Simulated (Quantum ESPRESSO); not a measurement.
**MnCo under changes of volume**

One of the cells (11.618 Å³/atom); the others are scaled copies at fixed shape and fractional positions:

```xyz
2
Lattice="2.8536 0.0000 0.0000 0.0000 2.8536 0.0000 0.0000 0.0000 2.8536" Properties=species:S:1:pos:R:3 pbc="T T T"
Co    1.4268    1.4268    1.4268
Mn    0.0000    0.0000    0.0000
```

The cell comes from a database or a generator and needn't be the stable form of this composition.

```yaml
Program: Quantum ESPRESSO 7.5
Functional: PBEsol
Potentials_or_basis: GBRV 1.5 PBEsol
Cutoff: 762 eV
Density_cutoff: 6095 eV
k_mesh: 9 × 9 × 9
Occupations: fermi-dirac, width 0.05 eV
Spin: collinear spin, ferromagnetic start
Starting_moments: "[2.0, 4.0] μB"
```

| volume (Å³/atom) | energy over the lowest point (meV/atom) | pressure (GPa) | moment (μB per cell) |
| --- | --- | --- | --- |
| 10.921 | ? | ? | ? |
| 11.154 | 0.00 | -1.6 | 4.01 |
| 11.386 | 5.42 | -6.0 | 4.02 |
| 11.618 | 16.92 | -9.8 | 4.04 |
| 11.851 | 33.76 | -13.2 | 4.05 |
| 12.083 | 55.15 | -16.1 | 4.07 |
| 12.316 | 80.50 | -18.7 | 4.10 |

Task: What does the run at 10.921 Å³/atom give?

Result: Energy over the lowest point 1.32 meV/atom; pressure 3.2 GPa; moment 3.99 μB per cell.

Worked out: A Birch-Murnaghan fit of order 3 (a polynomial in V^(-2/3)) to the other rows has its minimum at 11.09 Å³/atom, just outside them, with B0 = V·E''(V) = 242 GPa and B' = 5.8. It gives 1.66 meV/atom at 10.921 Å³/atom, against the run's 1.32, and -dE/dV = 3.8 GPa, against 3.2. A parabola through the other rows of the moment, of slope 0.0213 μB per Å³/atom there, extrapolates to 4.00 μB, against the run's 3.99.

Energies are extrapolated to zero smearing.

Run times: 7 timed runs behind this (PBEsol single point; inputs of 2 atoms) took 16 to 27 s of wall time each (median 19 s), on 2 MPI ranks of Arm Neoverse V2. Launch command: `OMP_NUM_THREADS=1 mpirun -n 2 pw.x -nk 2 -in pw.in > pw.out`. The hosts were shared with other jobs.
